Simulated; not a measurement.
## MnCo: the effect of functional

Crystal: MnCo.

```
Co Mn
1.0
     2.85360    0.00000    0.00000
     0.00000    2.85360    0.00000
     0.00000    0.00000    2.85360
Co Mn
1 1
Direct
  0.50000 0.50000 0.50000
  0.00000 0.00000 0.00000
```

The cell comes from a database or a generator and needn't be the stable form of this composition.

Alike in all runs:

| Quantity | Value |
| --- | --- |
| Program | unnamed code |
| Task | band structure |
| Potentials or basis | built-in PAW |
| k mesh | 7 × 7 × 7 |
| Occupations | fermi-dirac, width 0.05 eV |
| Spin | collinear spin, ferromagnetic start |
| Starting moments | [2.0, 4.0] μB |

**Question.** One run gave: pressure 8.1 GPa; moment 4.04 μB. Which functional did it use?
A. r2SCAN
B. LDA
C. PBEsol
D. BLYP

**Answer.** D.

```tsv
functional	cutoff	pressure (GPa)	moment (μB)
BLYP	420 eV	8.1	4.04
r2SCAN	500 eV	-2.3	4.04
LDA	420 eV	-17.0	4.01
PBEsol	420 eV	-9.5	4.00
```

Caveats: the PAW data sets come from PBE, with cores solved anew for the run's functional, which leaves a small shift of forces and pressure; the potentials were made for another functional, which shifts forces and pressure (some runs); the magnetic or orbital state may not be the lowest (some runs).

Not every run made on this cell is shown here.

Wall-clock times with 2 atoms in the input: LDA band structure, 2.5 s; PBEsol band structure, 2.6 s; BLYP band structure, 3.1 s; r2SCAN band structure, 7.2 s. They ran on 2 threads of Arm Neoverse V1 or Arm Neoverse V2. This isn't a like-for-like benchmark. The hosts were shared with other jobs. The program was a development build.
